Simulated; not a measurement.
**Be3OsC2: a trial structure relaxed**

The task: take a trial cell of Be3OsC2 to zero force and stress.

Program: an electronic-structure code. Level of theory: DFT PBE, scalar-relativistic, plane waves, PAW. These are calculated values, not measurements.

## 1. Starting point

It takes space group P-6m2 (No. 187, hexagonal). The conventional cell has a = 3.325 Å, b = 3.325 Å, c = 6.214 Å, α = 90.00°, β = 90.00°, γ = 120.00°. Be (site symmetry -6m2) is surrounded by 3 Be at 1.92 Å and 6 C at 2.53 Å. Around Be (site symmetry -6m2) lie 3 Os at 1.92 Å and 6 C at 2.41 Å. Around Os (site symmetry -6m2) lie 3 Be at 1.92 Å and 6 C at 2.41 Å. Around C (site symmetry 3m) lie 3 Os at 2.41 Å and 9 Be at 2.41 to 2.53 Å.

Coordinates:

```cif
data_structure
_symmetry_space_group_name_H-M 'P-6m2'
_symmetry_Int_Tables_number 187
_cell_length_a 3.3246
_cell_length_b 3.3246
_cell_length_c 6.2139
_cell_angle_alpha 90.000
_cell_angle_beta 90.000
_cell_angle_gamma 120.000
_cell_volume 59.48
loop_
_atom_site_label
_atom_site_type_symbol
_atom_site_symmetry_multiplicity
_atom_site_Wyckoff_symbol
_atom_site_fract_x
_atom_site_fract_y
_atom_site_fract_z
_atom_site_occupancy
Be1 Be 1 b 0.00000 0.00000 0.50000 1
Be2 Be 1 c 0.33333 0.66667 0.00000 1
Be3 Be 1 d 0.33333 0.66667 0.50000 1
Os1 Os 1 a 0.00000 0.00000 0.00000 1
C1 C 2 i 0.66667 0.33333 0.23545 1
```

Recipe of the guess: species swapped into a database cell of Ce2NiGe3 (P-6m2, No. 187), with C on the Ce sites, Os on the Ni sites and Be on the Ge sites. The dimensions are guesses.

## 2. The guess as it stands, on a coarse mesh

input.yaml reads:

```yaml
crystal:
  lattice:
    - [3.32458052, 0.0, 0.0]
    - [-1.66229026, 2.87917119, 0.0]
    - [0.0, 0.0, 6.21388001]
  atoms:
    - { symbol: Be, position: [0.0, 0.0, 0.5] }
    - { symbol: Be, position: [0.33333333, 0.66666667, 0.0] }
    - { symbol: Be, position: [0.33333333, 0.66666667, 0.5] }
    - { symbol: Os, position: [0.0, 0.0, 0.0] }
    - { symbol: C, position: [0.66666667, 0.33333333, 0.23545399] }
    - { symbol: C, position: [0.66666667, 0.33333333, 0.76454601] }
basis:
  ecutwfc: 420
kpoints:
  mp_grid: { grid: [6, 6, 4] }
hamiltonian:
  xc: pbe
scf:
  occupations: { method: gaussian, width: 0.1 }
  lower_state_search: "off"
output:
  forces: true
  stress: true
  eigenvalues: true
```

Started as:

```console
dft run input.yaml --threads 1 --pin off --max-ram 2560MiB --backend cpu --events-out ev --progress --plain --runs-dir out
```

What it wrote, cut to the lines that bear on the results:

```text
Warning: RAYON_NUM_THREADS=1 ignored (pool sized by the plan → 1); use --threads N
[...]
Pseudopotentials: kind: paw
Pseudopotential: Be, paw, valence charge 2, recommended cutoff 420 eV (normal), Be.paw
Pseudopotential: Os, paw, valence charge 16, recommended cutoff 420 eV (normal), Os.paw
Pseudopotential: C, paw, valence charge 4, recommended cutoff 420 eV (normal), C.paw
Functional definition: PBE
[...]
Crystal: 6 atoms, lattice volume = 59.479 Å³
Basis set: ecut = 420 eV, 1185 PW (Γ), exchange–correlation on 48×48×90 points (8 copies of the dense FFT grid, shifted against one another)
Bands: 21, of which v1, the nominal top of the filled ones, is band 15 counted from 1 (14 counted from 0)
Symmetry: 12 space group operations
[...]
  atom   1  Be     0.00000000     0.00000000     0.00000000
  atom   2  Be    -0.00000000     0.00000000    -0.00000000
  atom   3  Be    -0.00000000     0.00000000     0.00000000
  atom   4  Os    -0.00000000     0.00000000     0.00000000
  atom   5  C      0.00000000    -0.00000000     0.30671491
  atom   6  C      0.00000000    -0.00000000    -0.30671491
[...]
--- Stress (GPa, compression-positive) ---
       28.218411       0.000000       0.000000
        0.000000      28.218411      -0.000000
        0.000000      -0.000000     -31.067817
  P = ⅓ Tr σ = 8.4563 GPa (84.563 kbar)
--- Band table (eV; the first three rows and the last of 21) ---
  k-point 0: bands = ["-74.5877", "-34.1836", "-34.1728", "-34.1728", "-2.0736", "0.2531", "2.9793", "5.8271", "5.8271", "8.7937", "8.9142", "8.9142", "9.5291", "12.1022", "12.1022", "12.4759", "12.7046", "12.7046", "13.6399", "13.6399", "15.0362"]
[...]
```

Run time: 4.8 s. Hardware: 1 thread of Arm Neoverse N1, shared host; peak memory 0.32 GiB.

Read-out: pressure 8.5 GPa, largest force 0.31 eV/Å, gap on this mesh none (metal). A guess like this is first relaxed loosely on the coarse mesh.

(Part 1 of 3 ends here.)
